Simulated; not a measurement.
# BN with one N vacancy: an atom moving towards a vacancy

How does the energy of BN with one N vacancy (15 atoms in the cell, cell charge +3) change over two coordinates at once? A grid of runs gives the map.

Method: DFT LDA, scalar-relativistic, plane waves, PAW.

## (1) The system as given

It takes space group P6_3mc (No. 186, hexagonal). Conventional cell: a = 2.554 Å, b = 2.554 Å, c = 4.227 Å, α = 90.00°, β = 90.00°, γ = 120.00°. B (site symmetry 3m) has 4 N at 1.57 to 1.58 Å as nearest neighbours. N (site symmetry 3m) is surrounded by 4 B at 1.57 to 1.58 Å.

Coordinates:

```
CELL_PARAMETERS angstrom
2.55394 0.00000 0.00000
-1.27697 2.21178 0.00000
0.00000 0.00000 4.22685
ATOMIC_POSITIONS crystal
B 0.66667 0.33333 0.99972
B 0.33333 0.66667 0.49972
N 0.66667 0.33333 0.62528
N 0.33333 0.66667 0.12528
```

Source of the structure: the Materials Project (structure only).

## (2) Quick check of gap, pressure and forces

The input, input.yaml:

```yaml
crystal:
  lattice:
    - [2.5539396017, 0.0, 0.0]
    - [-1.2769698009, 2.2117765748, 0.0]
    - [0.0, 0.0, 4.226855]
  atoms:
    - { symbol: B, position: [0.66666667, 0.33333333, 0.999724] }
    - { symbol: B, position: [0.33333333, 0.66666667, 0.499724] }
    - { symbol: "N", position: [0.66666667, 0.33333333, 0.625276] }
    - { symbol: "N", position: [0.33333333, 0.66666667, 0.125276] }
basis:
  ecutwfc: 420
kpoints:
  mp_grid: { grid: [9, 9, 4] }
hamiltonian:
  xc: lda
  pseudopotentials: { kind: paw, paw: { folder: soft_1 } }
scf:
  occupations: { method: gaussian, width: 0.1 }
output:
  forces: true
  stress: true
  eigenvalues: true
```

Command:

```bash
$ dft run input.yaml --threads 4 --pin off --max-ram 8192MiB --backend cpu --events-out ev --progress --plain --runs-dir out
```

Log, cut to the lines that bear on the results:

```text
Warning: <dir> the record states the generating functional pbe (its physics header spells it `PBE`), which answers neither for hamiltonian.xc's functional nor for the lda family's — results may be inconsistent (PPs are generated against a specific XC)
[...]
Warning: RAYON_NUM_THREADS=4 ignored (pool sized by the plan → 4); use --threads N
[...]
Pseudopotentials: kind: paw
Pseudopotential: B, paw, valence charge 3, recommended cutoff 420 eV (normal), <dir>
Pseudopotential: N, paw, valence charge 5, recommended cutoff 420 eV (normal), <dir>
Functional definition: SPW92
[...]
Crystal: 4 atoms, lattice volume = 23.876 Å³
Basis set: ecut = 420 eV, 465 PW (Γ)
Bands: 12, of which v1, the nominal top of the filled ones, is band 8 counted from 1 (7 counted from 0)
Symmetry: 12 space group operations
[...]
SCF iter   7: F=-1052.831572 eV  HF=-1052.831572 eV  |F-HF|=3.81e-10  |Δ(HF+E_count)|=   4.64e-9  Δρ=1.57e-6  dr2=4.79e-10  ethr=1.10e-10  ⟨swp⟩=1.2  Hψ=1313  notcnv=0
[...]
SCF converged after 7 iterations
Free energy (F): -1052.831572 eV
[...]
E sigma→0 (E₀):  -1052.831572 eV
Fermi energy:    13.392103 eV
[...]
--- Forces (eV/Å), atoms counted from 1 ---
  atom   1  B      0.00000000     0.00000000     0.02483014
  atom   2  B     -0.00000000    -0.00000000     0.02483014
  atom   3  N     -0.00000000    -0.00000000    -0.02482299
  atom   4  N      0.00000000     0.00000000    -0.02482299
[...]
--- Stress (GPa, compression-positive) ---
      -13.799581      -0.000000      -0.000000
       -0.000000     -13.799581       0.000000
        0.000000      -0.000000     -14.191474
  P = ⅓ Tr σ = -13.9302 GPa (-139.302 kbar)
--- Band table (eV; the first three rows and the last of 36) ---
  k-point 0: bands = ["-9.2321", "-5.0669", "0.0569", "8.7955", "8.7955", "10.6217", "10.9003", "10.9003", "19.1067", "19.1067", "19.3216", "20.3732"]
[...]
```

Wall time 0.91 s (4 threads of Arm Neoverse N1, shared host); peak memory 0.26 GiB.

From the probe: pressure -13.9 GPa, largest force 0.02 eV/Å, gap on this mesh 4.98 eV. With stress or forces this large, a rough relaxation on a coarse mesh goes ahead of the careful one.

## (3) Rough relaxation on the coarse mesh

Changes to input.yaml since step 2:

```diff
@@ -13,3 +13,3 @@
 kpoints:
-  mp_grid: { grid: [9, 9, 4] }
+  mp_grid: { grid: [9, 9, 6] }
 hamiltonian:
@@ -23 +23,6 @@
   eigenvalues: true
+relax:
+  adjacent_minimum: "off"
+  f_tol: 0.05
+  max_steps: 80
+  cell: { stress_tol: 0.5 }
```

Command:

```bash
$ dft run input.yaml --threads 4 --pin off --max-ram 8192MiB --backend cpu --events-out ev --progress --plain --runs-dir out
```

Log:

```text
Warning: <dir> the record states the generating functional pbe (its physics header spells it `PBE`), which answers neither for hamiltonian.xc's functional nor for the lda family's — results may be inconsistent (PPs are generated against a specific XC)
Warning: <dir> the record states the generating functional pbe (its physics header spells it `PBE`), which answers neither for hamiltonian.xc's functional nor for the lda family's — results may be inconsistent (PPs are generated against a specific XC)
Warning: RAYON_NUM_THREADS=4 ignored (pool sized by the plan → 4); use --threads N
Engine: dft, aarch64-unknown-linux-gnu
[... 4 set-up lines as earlier in the session ...]
  exchange = slater_x
  correlation = pw_c
Crystal: 4 atoms, lattice volume = 23.876 Å³
Basis set: ecut = 420 eV, 465 PW (Γ)
Bands: 12, of which v1, the nominal top of the filled ones, is band 8 counted from 1 (7 counted from 0)
[... 1 set-up line as earlier in the session ...]
Space group: P63mc (ITA 186), of the structure as read, at distance tolerance 2.9e-5 Å
k-points: 48 of 486 (time reversal used)
Non-local potential: B, projectors of the file, l = 0: 2, l = 1: 2, l = 2: 1
Non-local potential: N, projectors of the file, l = 0: 2, l = 1: 2, l = 2: 1
PAW form: soft (Blöchl's): semilocal exchange-correlation on the pseudo side does not see the compensation charge
PAW frozen core: B, regenerated for the run's functional, and the local potential with it (the file was generated under x = pbe(κ = 0.804, μ = 0.2195149727645171), c = pbe(β = 0.06672455060314922))
PAW frozen core: N, regenerated for the run's functional, and the local potential with it (the file was generated under x = pbe(κ = 0.804, μ = 0.2195149727645171), c = pbe(β = 0.06672455060314922))
PAW one-centre angular grid: B, 110 points (default); XC on 64 Gauss nodes
PAW one-centre angular grid: N, 110 points (default); XC on 64 Gauss nodes
Initial density: superposition of atomic densities (chi_scale 0.1, normalization cell, long waves kept (reshape's long-wave potential 0.00 eV rms))
Initial wavefunctions: pseudopotential atomic-orbital guess
Functional: x = slater, c = lda
SCF iter   1: F=—  HF=-1054.271725 eV  |F-HF|=—  |Δ(HF+E_count)|=         —  Δρ=1.41e-1  dr2=3.87e0  ethr=3.10e-3  ⟨swp⟩=4.0  Hψ=2895  notcnv=0
preconditioner: auto → none  [insulator: Δε(μ)=6.619 eV  Ē_g=17.936 eV  σ=0.100 eV  W_gap=1.00  n_scr=2 (ndim 8)  ℏωp=30.4 eV  f_vac=0.000  D(μ)=0.00/eV (n_scr^D=0)  ε∞_Penn≈3.9]
SCF iter   2: F=—  HF=-1052.996719 eV  |F-HF|=—  |Δ(HF+E_count)|=    1.28e0  Δρ=6.32e-2  dr2=5.33e-1  ethr=3.10e-3  ⟨swp⟩=2.3  Hψ=1547  notcnv=0
SCF iter   3: F=—  HF=-1052.850269 eV  |F-HF|=—  |Δ(HF+E_count)|=   1.46e-1  Δρ=2.16e-2  dr2=6.74e-2  ethr=3.10e-3  ⟨swp⟩=2.1  Hψ=1067  notcnv=0
SCF iter   4: F=—  HF=-1052.831446 eV  |F-HF|=—  |Δ(HF+E_count)|=   1.88e-2  Δρ=2.63e-3  dr2=6.37e-4  ethr=4.22e-4  ⟨swp⟩=2.8  Hψ=1134  notcnv=0
SCF iter   5: F=—  HF=-1052.831404 eV  |F-HF|=—  |Δ(HF+E_count)|=   4.14e-5  Δρ=3.40e-4  dr2=1.56e-5  ethr=3.98e-6  ⟨swp⟩=2.5  Hψ=906  notcnv=0
SCF iter   6: F=—  HF=-1052.831400 eV  |F-HF|=—  |Δ(HF+E_count)|=   4.23e-6  Δρ=1.70e-5  dr2=1.66e-8  ethr=6.25e-10  ⟨swp⟩=4.4  Hψ=3079  notcnv=0
SCF iter   7: F=-1052.831400 eV  HF=-1052.831400 eV  |F-HF|=3.87e-10  |Δ(HF+E_count)|=   4.55e-9  Δρ=1.57e-6  dr2=4.80e-10  ethr=1.04e-10  ⟨swp⟩=1.4  Hψ=1755  notcnv=0
SCF 1 converged in 7 iterations: F = -1052.831400 eV  dr2 = 4.80e-10
relax step   1: F+E_penalty+E_count = -1052.83139995 eV  Δ(F+E_penalty+E_count) = +0.000e0 eV  max|allowed force component| = 2.434e-2 eV/Å  Δτ_max = 0.0000 Å  P = -13.935 GPa  Ω = 23.876 Å³  (7 SCF iters, dr2 threshold 1.00e-7 eV, accepted)
Crystal: 4 atoms, lattice volume = 23.366 Å³
Initial density: handed on by an earlier stage of this run
Initial wavefunctions: those handed on with the density
iter 1 solved again at ethr=3.97e-5 eV; its pass at ethr=3.10e-3 eV (dr2=6.36e-3 eV) is discarded
SCF iter   1: F=—  HF=-1052.868237 eV  |F-HF|=—  |Δ(HF+E_count)|=         —  Δρ=5.51e-3  dr2=6.15e-3  ethr=3.97e-5  ⟨swp⟩=1.0  Hψ=3735  notcnv=0
preconditioner: auto → none  [insulator: Δε(μ)=5.018 eV  Ē_g=17.625 eV  σ=0.100 eV  W_gap=1.00  n_scr=2 (ndim 8)  ℏωp=30.7 eV  f_vac=0.000  D(μ)=0.00/eV (n_scr^D=0)  ε∞_Penn≈4.0]
SCF iter   2: F=—  HF=-1052.866060 eV  |F-HF|=—  |Δ(HF+E_count)|=   2.18e-3  Δρ=2.02e-3  dr2=7.40e-4  ethr=3.84e-5  ⟨swp⟩=2.1  Hψ=922  notcnv=0
SCF iter   3: F=—  HF=-1052.865821 eV  |F-HF|=—  |Δ(HF+E_count)|=   2.40e-4  Δρ=6.40e-4  dr2=8.61e-5  ethr=4.62e-6  ⟨swp⟩=2.7  Hψ=992  notcnv=0
SCF iter   4: F=—  HF=-1052.865791 eV  |F-HF|=—  |Δ(HF+E_count)|=   2.99e-5  Δρ=9.54e-5  dr2=7.34e-7  ethr=5.38e-7  ⟨swp⟩=2.8  Hψ=1051  notcnv=0
SCF iter   5: F=-1052.865791 eV  HF=-1052.865791 eV  |F-HF|=8.52e-10  |Δ(HF+E_count)|=   2.50e-8  Δρ=4.09e-6  dr2=2.38e-9  ethr=2.50e-9  ⟨swp⟩=5.0  Hψ=2583  notcnv=0
SCF 2 converged in 5 iterations: F = -1052.865791 eV  dr2 = 2.38e-9
relax step   2: F+E_penalty+E_count = -1052.86579059 eV  Δ(F+E_penalty+E_count) = -3.439e-2 eV  max|allowed force component| = 3.516e-3 eV/Å  Δτ_max = 0.0001 Å  P = -5.865 GPa  Ω = 23.366 Å³  energy of the carried Pulay correction = +2.601e-3 eV  (5 SCF iters, dr2 threshold 4.00e-7 eV, accepted)
Crystal: 4 atoms, lattice volume = 23.007 Å³
Basis set: ecut = 420 eV, 451 PW (Γ)
iter 1 solved again at ethr=2.08e-5 eV; its pass at ethr=3.10e-3 eV (dr2=3.33e-3 eV) is discarded
SCF iter   1: F=—  HF=-1052.875250 eV  |F-HF|=—  |Δ(HF+E_count)|=         —  Δρ=4.03e-3  dr2=3.22e-3  ethr=2.08e-5  ⟨swp⟩=1.0  Hψ=3665  notcnv=0
preconditioner: auto → none  [insulator: Δε(μ)=4.968 eV  Ē_g=17.797 eV  σ=0.100 eV  W_gap=1.00  n_scr=2 (ndim 8)  ℏωp=31.0 eV  f_vac=0.000  D(μ)=0.00/eV (n_scr^D=0)  ε∞_Penn≈4.0]
SCF iter   2: F=—  HF=-1052.874106 eV  |F-HF|=—  |Δ(HF+E_count)|=   1.14e-3  Δρ=1.47e-3  dr2=3.80e-4  ethr=2.01e-5  ⟨swp⟩=2.1  Hψ=923  notcnv=0
SCF iter   3: F=—  HF=-1052.873981 eV  |F-HF|=—  |Δ(HF+E_count)|=   1.25e-4  Δρ=4.62e-4  dr2=4.36e-5  ethr=2.38e-6  ⟨swp⟩=2.8  Hψ=1003  notcnv=0
SCF iter   4: F=-1052.873967 eV  HF=-1052.873967 eV  |F-HF|=9.59e-9  |Δ(HF+E_count)|=   1.45e-5  Δρ=6.84e-5  dr2=3.68e-7  ethr=2.50e-9  ⟨swp⟩=4.1  Hψ=3358  notcnv=0
SCF 3 converged in 4 iterations: F = -1052.873967 eV  dr2 = 3.68e-7
relax step   3: F+E_penalty+E_count = -1052.87396689 eV  Δ(F+E_penalty+E_count) = -8.176e-3 eV  max|allowed force component| = 1.146e-3 eV/Å  Δτ_max = 0.0002 Å  P = +0.287 GPa  Ω = 23.007 Å³  energy of the carried Pulay correction = +4.458e-3 eV  (4 SCF iters, dr2 threshold 4.00e-7 eV, accepted)
Initial wavefunctions: pseudopotential atomic-orbital guess (no wavefunctions were taken with the density)
iter 1 solved again at ethr=2.71e-8 eV; its pass at ethr=3.10e-3 eV (dr2=4.34e-6 eV) is discarded
SCF iter   1: F=—  HF=-1052.870419 eV  |F-HF|=—  |Δ(HF+E_count)|=         —  Δρ=2.88e-4  dr2=2.95e-6  ethr=2.71e-8  ⟨swp⟩=3.0  Hψ=4810  notcnv=0
preconditioner: auto → none  [insulator: Δε(μ)=4.921 eV  Ē_g=17.783 eV  σ=0.100 eV  W_gap=1.00  n_scr=2 (ndim 8)  ℏωp=31.0 eV  f_vac=0.000  D(μ)=0.00/eV (n_scr^D=0)  ε∞_Penn≈4.0]
SCF iter   2: F=—  HF=-1052.870417 eV  |F-HF|=—  |Δ(HF+E_count)|=   1.56e-6  Δρ=1.36e-4  dr2=6.99e-7  ethr=1.85e-8  ⟨swp⟩=2.0  Hψ=957  notcnv=0
SCF iter   3: F=—  HF=-1052.870417 eV  |F-HF|=—  |Δ(HF+E_count)|=   1.21e-7  Δρ=3.86e-5  dr2=1.78e-7  ethr=4.37e-9  ⟨swp⟩=2.5  Hψ=954  notcnv=0
SCF iter   4: F=-1052.870417 eV  HF=-1052.870417 eV  |F-HF|=9.87e-11  |Δ(HF+E_count)|=   5.18e-8  Δρ=4.14e-6  dr2=9.54e-10  ethr=2.50e-11  ⟨swp⟩=3.4  Hψ=2468  notcnv=0
SCF 4 converged in 4 iterations: F = -1052.870417 eV  dr2 = 9.54e-10
relax step   4: F+E_penalty+E_count = -1052.87041744 eV  Δ(F+E_penalty+E_count) = +3.549e-3 eV  max|allowed force component| = 1.054e-3 eV/Å  Δτ_max = 0.0000 Å  P = -0.014 GPa  Ω = 23.007 Å³  stress off target by 2.12e-1 GPa  SCF on the basis re-selected at this cell (its energy is not comparable with the rows above)  (4 SCF iters)
basis re-selected at this cell: Δ(F+E_penalty+E_count) = +3.549e-3 eV, ΔP = -0.302 GPa vs the last step (what re-selecting the basis moved, of the pressure what is left beyond the Pulay correction that the steps carried, after the strain that the cell walked since its last selection, with what the two solves' SCF thresholds leave and, on support functions, any second-order correction that the steps lacked; it is no measure of the basis error at this ecutwfc). This SCF's stress stands 2.12e-1 GPa from its target on what of the cell is left free (relax.cell.stress_tol is 5.00e-1 GPa) and its largest allowed force component is 1.05e-3 eV/Å (relax.f_tol is 5.00e-2 eV/Å): within both
SCF converged after 4 iterations
Free energy (F): -1052.870417 eV
Harris-Foulkes:  -1052.870417 eV  (|F-HF|=9.87e-11)
Internal energy: -1052.870417 eV  (E = F + TS)
E sigma→0 (E₀):  -1052.870417 eV
Fermi energy:    13.969664 eV
--- Per-component energies (eV) ---
  E_band       = 54.164735
  E_kinetic    = 369.732765
  E_local      = -316.550655  (includes V_loc(G=0)·N_el)
  E_nonlocal   = 88.341721
  E_hartree    = 96.560353
  E_xc         = -185.570338
  E_vxc        = -230.391482  (∫ρ·V_xc dr)
  E_paw        = -383.429370  (= ΣΔE_a)
  E_vpaw       = -50.089759  (= ΣTr[D̂ρ^β])
  E_aug_tail   = 0.001728  (compensation charges beyond the density's cutoff)
  E_ewald      = -722.208377
  E_core_change = 0.251757  (= ΣΔE_core)
  E_smearing   = -0.000000  (= −TS)
  E_closure    = 0.000000  (closes the sum)
  Σ components = -1052.870417   (vs F -1052.870417, Δ=0.00e0)
--- Forces (eV/Å), atoms counted from 1 ---
  atom   1  B      0.00000000     0.00000000     0.00105303
  atom   2  B      0.00000000    -0.00000000     0.00105303
  atom   3  N      0.00000000    -0.00000000    -0.00105534
  atom   4  N     -0.00000000     0.00000000    -0.00105534
  max |Σ_I F_I| component: 4.62e-6 eV/Å
--- Stress (GPa, compression-positive) ---
        0.084530      -0.000000       0.000000
       -0.000000       0.084530       0.000000
        0.000000       0.000000      -0.211603
  P = ⅓ Tr σ = -0.0142 GPa (-0.142 kbar)
--- Band table (eV; the first three rows and the last of 48) ---
  k-point 0: bands = ["-9.0567", "-4.7184", "0.3089", "9.3221", "9.3221", "11.2120", "11.5088", "11.5088", "19.8645", "19.8645", "20.1320", "21.4406"]
  k-point 1: bands = ["-8.8862", "-5.3330", "1.2217", "9.4428", "9.4428", "10.3094", "11.3264", "11.3264", "20.0690", "20.0690", "20.4860", "21.4132"]
  k-point 2: bands = ["-8.3808", "-6.4845", "3.2458", "8.1987", "9.7864", "9.7864", "10.8629", "10.8629", "20.6357", "20.6357", "20.9739", "21.3376"]
  k-point 47: bands = ["-3.3499", "-3.3499", "2.5518", "2.5518", "3.4800", "3.4800", "8.3722", "8.3722", "21.0011", "21.0011", "21.5837", "21.5837"]
--- Relaxed structure (3 steps of the walk, 3 accepted, 1 SCFs on fresh bases) ---
  F+E_penalty+E_count = -1052.87041744 eV   max|allowed force component| = 1.054e-3 eV/Å   (the final SCF, on the basis selected at the relaxed cell)
  cell:  # Å, volume = 23.0070 Å³
    - [2.5224740909628545, 2.8511850724275682e-11, 4.626261178699673e-35]
    - [-1.2612370455061193, 2.184526643147635, -1.6967521731968618e-35]
    - [7.6566161476399e-35, 1.1779409457907539e-35, 4.175180741946679]
  atoms:
    - { symbol: B, position: [0.6666666666666667, 0.3333333333333333, 0.999695553120954] }
    - { symbol: B, position: [0.3333333333333333, 0.6666666666666666, 0.49969555312095437] }
    - { symbol: N, position: [0.6666666666666667, 0.3333333333333333, 0.6253044468790456] }
    - { symbol: N, position: [0.3333333333333333, 0.6666666666666666, 0.1253044468790456] }
```

It took 3.8 s on 4 threads of Arm Neoverse N1, shared host; peak memory 0.29 GiB.

Relaxation path:

| step | E - E(step 1) (eV/cell) | largest force component (eV/Å) | pressure (GPa) | volume (Å³) |
| --- | --- | --- | --- | --- |
| 1 | 0.0000 | 0.0243 | -13.93 | 23.88 |
| 2 | -0.0344 | 0.0035 | -5.87 | 23.37 |
| 3 | -0.0426 | 0.0011 | 0.29 | 23.01 |
| 4 | -0.0390 | 0.0011 | -0.01 | 23.01 |

Step 1 is the start. Step 4 repeats the geometry before it on a plane-wave basis chosen anew for that cell, so its energy need not be comparable with the rows above.

|  | before | after | change |
| --- | --- | --- | --- |
| a (Å) | 2.554 | 2.522 | -1.2 % |
| b (Å) | 2.554 | 2.522 | -1.2 % |
| c (Å) | 4.227 | 4.175 | -1.2 % |
| volume (Å³/atom) | 5.97 | 5.75 | -3.6 % |
| shortest distance (Å) | 1.567 | 1.548 | -1.2 % |
| space group (0.01 Å) | P6_3mc | P6_3mc | same |

The run keeps the 12 symmetry operations of the start, so it could not have lowered the symmetry.

## (4) Full relaxation

The input, input.yaml:

```yaml
crystal:
  lattice:
    - [2.522474091, 0.0, 0.0]
    - [-1.2612370455, 2.1845266431, 0.0]
    - [0.0, 0.0, 4.1751807419]
  atoms:
    - { symbol: B, position: [0.6666666667, 0.3333333333, 0.9996955531] }
    - { symbol: B, position: [0.3333333333, 0.6666666667, 0.4996955531] }
    - { symbol: "N", position: [0.6666666667, 0.3333333333, 0.6253044469] }
    - { symbol: "N", position: [0.3333333333, 0.6666666667, 0.1253044469] }
basis:
  ecutwfc: 420
kpoints:
  mp_grid: { grid: [12, 12, 6] }
hamiltonian:
  xc: lda
  pseudopotentials: { kind: paw, paw: { folder: soft_1 } }
scf:
  occupations: { method: gaussian, width: 0.02 }
output:
  forces: true
  stress: true
  eigenvalues: true
relax:
  adjacent_minimum: "off"
  f_tol: 0.005
  max_steps: 80
  cell: { stress_tol: 0.05 }
```

Command:

```bash
$ dft run input.yaml --threads 4 --pin off --max-ram 8192MiB --backend cpu --events-out ev --progress --plain --runs-dir out
```

Log, cut to the lines that bear on the results:

```text
Warning: <dir> the record states the generating functional pbe (its physics header spells it `PBE`), which answers neither for hamiltonian.xc's functional nor for the lda family's — results may be inconsistent (PPs are generated against a specific XC)
[...]
Warning: RAYON_NUM_THREADS=4 ignored (pool sized by the plan → 4); use --threads N
[...]
[... 4 set-up lines as earlier in the session ...]
[...]
  cell:  # Å, volume = 23.0066 Å³
    - [2.522719627724344, -4.543343084155661e-21, 5.344642038563151e-21]
    - [-1.261359813862172, 2.1847392842349036, -2.6723210192815754e-21]
    - [8.846412572424838e-21, 0.0, 4.174296242808066]
  atoms:
    - { symbol: B, position: [0.6666666666666666, 0.3333333333333333, 0.9997192181388848] }
    - { symbol: B, position: [0.3333333333333333, 0.6666666666666666, 0.4997192181388848] }
    - { symbol: N, position: [0.6666666666666666, 0.3333333333333333, 0.625280781861115] }
    - { symbol: N, position: [0.3333333333333333, 0.6666666666666666, 0.12528078186111516] }
```

It took 3.7 s on 4 threads of Arm Neoverse N1, shared host; peak memory 0.31 GiB.

Step by step:

```csv
step,energy from step 1 (eV/cell),largest force component (eV/Å),pressure (GPa),volume (Å³)
1,0.0000,0.0010,-0.02,23.01
2,0.0000,0.0033,-0.01,23.01
3,0.0000,0.0033,-0.01,23.01
```

Step 1 is the start. Step 3 repeats the geometry before it on a plane-wave basis chosen anew for that cell, so its energy need not be comparable with the rows above.

|  | before | after | change |
| --- | --- | --- | --- |
| a (Å) | 2.522 | 2.523 | 0.0 % |
| b (Å) | 2.522 | 2.523 | 0.0 % |
| c (Å) | 4.175 | 4.174 | 0.0 % |
| volume (Å³/atom) | 5.75 | 5.75 | 0.0 % |
| shortest distance (Å) | 1.548 | 1.548 | 0.0 % |
| space group (0.01 Å) | P6_3mc | P6_3mc | same |

The run keeps the 12 symmetry operations of the start, so it could not have lowered the symmetry.

## (5) Changed: structure, dr2_threshold 1.0e-11, spin_polarized true, ecutwfc left out

The input, input.yaml:

```yaml
crystal:
  lattice:
    - [2.5227196277, 0.0, 0.0]
    - [-1.2613598139, 2.1847392842, 0.0]
    - [0.0, 0.0, 4.1742962428]
  atoms:
    - { symbol: B, position: [0.6666666667, 0.3333333333, 0.9997192181], spin: -2.0 }
    - { symbol: B, position: [0.3333333333, 0.6666666667, 0.4997192181], spin: 0.5 }
    - { symbol: "N", position: [0.6666666667, 0.3333333333, 0.6252807819], spin: -4.0 }
    - { symbol: "N", position: [0.3333333333, 0.6666666667, 0.1252807819], spin: -1.0 }
kpoints:
  mp_grid: { grid: [12, 12, 6] }
hamiltonian:
  xc: lda
  pseudopotentials: { kind: paw, paw: { folder: soft_1 } }
scf:
  occupations: { method: gaussian, width: 0.02 }
  convergence: { dr2_threshold: 1.0e-11 }
output:
  forces: true
  eigenvalues: true
  stress: true
magnetization:
  spin_polarized: true
```

Command:

```bash
$ dft run input.yaml --threads 4 --pin off --max-ram 8192MiB --backend cpu --events-out ev --progress --plain --runs-dir out
```

Log, cut to the lines that bear on the results:

```text
Warning: <dir> the record states the generating functional pbe (its physics header spells it `PBE`), which answers neither for hamiltonian.xc's functional nor for the lda family's — results may be inconsistent (PPs are generated against a specific XC)
[...]
Warning: RAYON_NUM_THREADS=4 ignored (pool sized by the plan → 4); use --threads N
[...]
[... 4 set-up lines as earlier in the session ...]
[...]
Crystal: 4 atoms, lattice volume = 23.007 Å³
Basis set: ecut = 420 eV, 451 PW (Γ)
[...]
WARN: the starting moments were not kept: the SCF closed with an absolute magnetisation of 1.0e-6 μB, where they sum to 7.5 μB in size (4 sites). That is at most 0.1 of that sum. Measured as dr2_m measures the in/out step, that magnetisation stands 3.5e-13 eV from none, at or under the [...]
Free energy (F): -1052.870488 eV
[...]
E sigma→0 (E₀):  -1052.870488 eV
Fermi energy:    13.970766 eV
[...]
--- Forces (eV/Å), atoms counted from 1 ---
  atom   1  B      0.00000000     0.00000000    -0.00325919
  atom   2  B      0.00000000     0.00000000    -0.00325626
  atom   3  N     -0.00000000    -0.00000000     0.00325972
  atom   4  N      0.00000000     0.00000000     0.00325584
[...]
--- Stress (GPa, compression-positive) ---
       -0.012200       0.000000      -0.000000
        0.000000      -0.012200       0.000000
       -0.000000       0.000000       0.008844
  P = ⅓ Tr σ = -0.0052 GPa (-0.052 kbar)
--- Band table (eV; the first three rows and the last of 200) ---
  k-point 0 ↑: bands = ["-9.0566", "-4.7154", "0.3102", "9.3192", "9.3192", "11.2152", "11.5077", "11.5077", "19.8621", "19.8621", "20.1400", "21.4345", "22.7226", "23.4806", "23.4806", "27.8207"]
[...]
```

It took 5.6 s on 4 threads of Arm Neoverse N1, shared host; peak memory 0.32 GiB.

| run | ending | energy change | pressure (GPa) | gap (eV) | force (eV/Å) | cycles | time |
| --- | --- | --- | --- | --- | --- | --- | --- |
| step 4 | converged | 0 | 0.0 | 4.93 | 0.00 | - | 3.7 s |
| variant | converged | 0.0 meV/atom | 0.0 | 4.93 | 0.00 | 16 | 5.6 s |


(Continued in part 2 of 3.)
